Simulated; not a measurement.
# Mg (Magnesium): elastic constants

This session takes Mg (Magnesium) and sets out to get the elastic tensor.

Program: an electronic-structure code. Level of theory: DFT PBE, scalar-relativistic, plane waves, PAW. These are calculated values, not measurements.

1 further run of the same task is left out (set aside as unsound or not needed).

## (1) The starting structure

Symmetry: P6_3/mmc, No. 194, hexagonal system. The conventional cell has a = 3.199 Å, b = 3.199 Å, c = 5.198 Å, α = 90.00°, β = 90.00°, γ = 120.00°. Around Mg (site symmetry -6m2) lie 12 Mg at 3.19 to 3.20 Å.

As a file:

```cif
data_structure
_symmetry_space_group_name_H-M 'P6_3/mmc'
_symmetry_Int_Tables_number 194
_cell_length_a 3.1992
_cell_length_b 3.1992
_cell_length_c 5.1981
_cell_angle_alpha 90.000
_cell_angle_beta 90.000
_cell_angle_gamma 120.000
_cell_volume 46.07
loop_
_atom_site_label
_atom_site_type_symbol
_atom_site_symmetry_multiplicity
_atom_site_Wyckoff_symbol
_atom_site_fract_x
_atom_site_fract_y
_atom_site_fract_z
_atom_site_occupancy
Mg1 Mg 2 c 0.33333 0.66667 0.25000 1
```

It is the result of an earlier relaxation at this level (volume 23.04 Å³/atom; gap on the mesh: none (metal)).

## (2) Elastic constants, atoms relaxed

File input.yaml:

```yaml
crystal:
  lattice:
    - [3.1991672439, 0.0, 0.0]
    - [-1.5995836219, 2.7705601041, 0.0]
    - [0.0, 0.0, 5.1980606119]
  atoms:
    - { symbol: Mg, position: [0.3333333333, 0.6666666667, 0.25] }
    - { symbol: Mg, position: [0.6666666667, 0.3333333333, 0.75] }
basis:
  ecutwfc: 420
kpoints:
  mp_grid: { grid: [6, 6, 4] }
hamiltonian:
  xc: pbe
scf:
  occupations: { method: fermi_dirac, width: 0.15 }
output:
  forces: true
  stress: true
  eigenvalues: true
elastic:
  mode: relaxed_ion
  amplitude: 0.005
```

Launch:

```console
> dft run input.yaml --threads 1 --pin off --max-ram 2560MiB --backend cpu --events-out ev --progress --plain --runs-dir out
```

Q: Predict the outcome of this session. Wanted: C11, C12, C44; C33, C13, C66; B, G, E; Poisson ratio; Debye temperature.

**Answer**, as computed:

```
                    quantity           value
 C11, C12, C44 (relaxed-ion)  49, 36, 16 GPa
 C33, C13, C66 (relaxed-ion)   62, 22, 6 GPa
B, G, E (Hill) (relaxed-ion)  36, 12, 32 GPa
 Poisson ratio (relaxed-ion)            0.35
           Debye temperature           304 K
```

In words: It is stable against strain: the least eigenvalue of C is 6 GPa. By Pugh's rule of thumb B/G = 3.07 (over 1.75) points to a ductile solid; Young's modulus ranges from about 21 to 50 GPa with direction. Measured bulk modulus of Mg: 32.5 GPa (300 K; powder; quoted in “Thermoelastic equation of state and melting of Mg metal at high pressure and high temperature”, 2019, arxiv:1909.00645). This calculation gives 36 GPa (+10.3 %). The run is for a static lattice at zero temperature.

**Sources of the measured values.**

Magnesium, hexagonal close-packed (P6₃/mmc)

Q: What is the spacing of the hexagonal planes?
A: STEM fringes in the Mg layers of a Mg/Co multilayer give c/2 = 0.26 ± 0.01 nm, matching bulk Mg [3]. This agrees with the hexagonal close-packed structure but is too coarse to test a computed c.

Q: How stiff is it?
A: Nanoindentation of a diamond-polished polycrystal gives a Young modulus of 38 ± 2 GPa [2], below the usual 45 GPa or so.

Q: How well does it conduct?
A: At room temperature, a film on glass has a resistivity of 5.69 ± 0.06 μΩ cm, above the usual 4.4 μΩ cm or so, probably because of surface oxide or impurities [1]. Phonons and defects supply all of this, so a static, perfect crystal would show none.

Q: What do core-level spectra show?
A: XPS of an argon-sputtered film puts Mg 2p at 48.7 eV [6], a doubtful value about 1 eV below the usual one. In ball-milled Mg(B₃H₈)₂–MgH₂, a small, broad X-ray absorption peak near 1300 eV is assigned to metallic Mg at the surface [5].

Q: How does its deposition compare with sodium's?
A: In tetrahydrofuran, cyclic voltammetry places Mg deposition 0.57 V above that of Na [4], which is not a difference of standard potentials.

Sources

[1] "The highly tunable Mg-Ni-H switchable mirror system" (2005, arXiv:cond-mat/0503147)
[2] "Enhancing Magnesium Bioactivity for Biomedical Applications: Effects of Laser Texturing and Sandblasting on Surface Properties" (2024, doi:10.3390/ma17204978)
[3] "Investigation of the thermal stability of Mg/Co periodic multilayers for EUV applications" (2011, arXiv:1112.1292)
[4] "Magnesium-Sodium Hybrid Battery With High Voltage, Capacity and Cyclability" (2018, doi:10.3389/fchem.2018.00611)
[5] "Thermal Conversion of Unsolvated Mg(B3H8)2 to BH4– in the Presence of MgH2" (2021, doi:10.1021/acsaem.1c00159)
[6] "Destabilized Passivation Layer on Magnesium-Based Intermetallics as Potential Anode Active Materials for Magnesium Ion Batteries" (2019, doi:10.3389/fchem.2019.00007)

From “Thermoelastic equation of state and melting of Mg metal at high pressure and high temperature”, 2019, arxiv:1909.00645, for a powder of Mg at 300 K: bulk modulus 32.5 ± 0.4 GPa.

Wall times with 2 atoms in the input: PBE cell relaxation (2 runs), 3.8 to 4.3 s each; PBE elastic-constant run, 46 s. They ran on one thread of Arm Neoverse V1. This isn't a like-for-like benchmark. The hosts were shared, and the program was a development build.
